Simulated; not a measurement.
Program: an electronic-structure code.

Input file:

```yaml
accuracy: low
crystal:
  lattice:
    - [7.760514, 0.0, 0.0]
    - [0.0, 7.675933, 0.0]
    - [-0.011332, 0.0, 7.788384]
  atoms:
    - { symbol: W, position: [0.44780173, 0.7550444, 0.02555675] }
    - { symbol: W, position: [0.00599748, 0.26156935, 1.00779395] }
    - { symbol: W, position: [0.07490115, 0.25846631, 0.48827857] }
    - { symbol: W, position: [0.50545933, 0.7088935, 0.53510441] }
    - { symbol: O, position: [0.24048426, 0.22372831, 0.9851808] }
    - { symbol: O, position: [0.23210812, 0.75444816, 0.09217329] }
    - { symbol: O, position: [0.2705816, 0.75752519, 0.46776515] }
    - { symbol: O, position: [0.31001965, 0.23539342, 0.46527552] }
    - { symbol: O, position: [0.04200817, 0.48409214, 0.47246065] }
    - { symbol: O, position: [0.04076077, -0.02002233, 0.4453318] }
    - { symbol: O, position: [-0.0439682, -0.03495644, -0.03530255] }
    - { symbol: O, position: [0.00059976, 0.4772905, -0.00182419] }
    - { symbol: O, position: [-0.02813172, 0.21590144, 0.24579584] }
    - { symbol: O, position: [0.44610259, 0.7659379, 0.76341205] }
    - { symbol: O, position: [0.53626343, 0.6832226, 0.22306017] }
    - { symbol: O, position: [0.06678964, 0.23208313, 0.70538771] }
    - { symbol: W, position: [0.92773847, 0.74783642, 0.02675382] }
    - { symbol: W, position: [0.49143557, 0.2597824, 0.95728848] }
    - { symbol: W, position: [0.56169011, 0.21275803, 0.45732694] }
    - { symbol: W, position: [1.02913324, 0.76061265, 0.51343715] }
    - { symbol: O, position: [0.72766497, 0.25998635, 0.96888868] }
    - { symbol: O, position: [0.72513964, 0.73285501, -0.05674389] }
    - { symbol: O, position: [0.7615337, 0.76079051, 0.54272489] }
    - { symbol: O, position: [0.80232088, 0.22528843, 0.50877885] }
    - { symbol: O, position: [0.52934904, 0.48367408, 0.5426429] }
    - { symbol: O, position: [0.55255165, -0.00689551, 0.46938858] }
    - { symbol: O, position: [0.48454628, 0.0034103, 0.02021667] }
    - { symbol: O, position: [0.4245498, 0.48310278, -0.0396764] }
    - { symbol: O, position: [0.53444603, 0.25573655, 0.23447932] }
    - { symbol: O, position: [1.05369479, 0.72912315, 0.73020767] }
    - { symbol: O, position: [0.90522171, 0.74412967, 0.24946636] }
    - { symbol: O, position: [0.4674839, 0.20285544, 0.72720167] }
    - { symbol: Cu, position: [0.73189046, 0.98495743, 0.68632319] }
total_charge: 1
basis:
  ecutwfc: 420.0
kpoints:
  mp_grid: { grid: [2, 2, 2] }
hamiltonian:
  xc: pbe
  dispersion: d3bj
  pseudopotentials: { kind: paw, paw: { folder: soft_1 } }
scf:
  occupations: { method: fermi_dirac, width: 0.02 }
  lower_state_search: "off"
  max_iter: 78
md:
  timestep: 1.5
  n_steps: 25
  ensemble: nvt_nose_hoover
  temperature: 2100.0
  initial_velocities: maxwell_boltzmann
  seed: 585388
  nose_hoover: { tau: 50.0, chain_length: 3 }
  masses: [{ species: W, mass: 0.0 }]
```

Launched with:

```bash
$ dft run input.yaml --threads 4 --pin off --max-ram 10240MiB --backend cpu --events-out ev --progress --plain --runs-dir out
```

What happens when this is run?

The input was rejected before any iteration.

```
Error: invalid value for `md.masses[].mass`: must be finite and > 0; got 0 u
```

The PBE-D3(BJ) dynamics run behind this (33 atoms in its input) lasted 0.03 s of wall time on 4 threads of Arm Neoverse V1. The host was shared, and the program was a development build.
